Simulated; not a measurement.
CuO2:

```
Cu O
1.0
     1.41261   -5.21075    0.00000
     1.41261    5.21075    0.00000
     0.00000    0.00000    4.34342
Cu O
2 4
Direct
  0.16725 0.83275 0.75000
  0.83275 0.16725 0.25000
  0.78897 0.21103 0.75000
  0.21103 0.78897 0.25000
  0.55149 0.44851 0.75000
  0.44851 0.55149 0.25000
```

The cell comes from a database or a generator and needn't be the stable form of this composition.

```yaml
Program: an electronic-structure code
Task: relaxation of cell and atoms
Functional: PBE
Potentials_or_basis: built-in PAW
Cutoff: "420 eV (not typed: the program's choice for these potentials)"
k_mesh: 10 × 10 × 6
Occupations: fermi-dirac, width 0.05 eV
Spin: no spin polarisation
```

At the start: volume 10.66 Å³/atom.

**Question.** How do energy, volume and symmetry change on relaxing?

**Answer.** It ends after 12 steps and the volume is 10.46 Å³/atom (-1.8 %); space group Cmcm (No. 63, to 0.05 Å).

Step by step:
```
step  energy change (eV)  largest force (eV/Å)  volume (Å³)
   1              0.0000                0.2488        63.94
   2             -0.0121                0.1653        63.47
   3             -0.0215                0.0650        62.96
   4             -0.0236                0.0716        63.20
   5             -0.0244                0.0598        63.14
   6             -0.0262                0.0068        62.96
   7             -0.0261                0.0038        62.98
   8             -0.0225                0.0040        62.98
   9             -0.0233                0.0071        62.87
  10             -0.0228                0.0071        62.87
  11             -0.0233                0.0017        62.79
  12             -0.0229                0.0017        62.79
```

Final structure:
```yaml
crystal:
  lattice:
    - [1.39981, -5.08748, 0.00000]
    - [1.39981, 5.08748, 0.00000]
    - [0.00000, 0.00000, 4.40839]
  atoms:
    - { symbol: Cu, position: [0.15957, 0.84043, 0.75000] }
    - { symbol: Cu, position: [0.84043, 0.15957, 0.25000] }
    - { symbol: O, position: [0.78164, 0.21836, 0.75000] }
    - { symbol: O, position: [0.21836, 0.78164, 0.25000] }
    - { symbol: O, position: [0.54028, 0.45972, 0.75000] }
    - { symbol: O, position: [0.45972, 0.54028, 0.25000] }
```

Caveat: the plane-wave basis is chosen anew once the cell has moved, so the energies of steps on either side of that aren't comparable; the pressure holds a Pulay correction of +0.8 GPa for the finite cutoff; the run has no spin polarisation.

Time and hardware: a run of the PBE cell relaxation behind this (6 atoms in its input) took 2.1 min of wall time on 2 threads of Arm Neoverse V1, with a peak memory of 0.55 GiB. The command was `dft run input.yaml --threads 2 --pin off --max-ram 5632MiB --backend cpu --events-out ev --progress --plain --runs-dir out`. The host was shared, and the program was a development build.
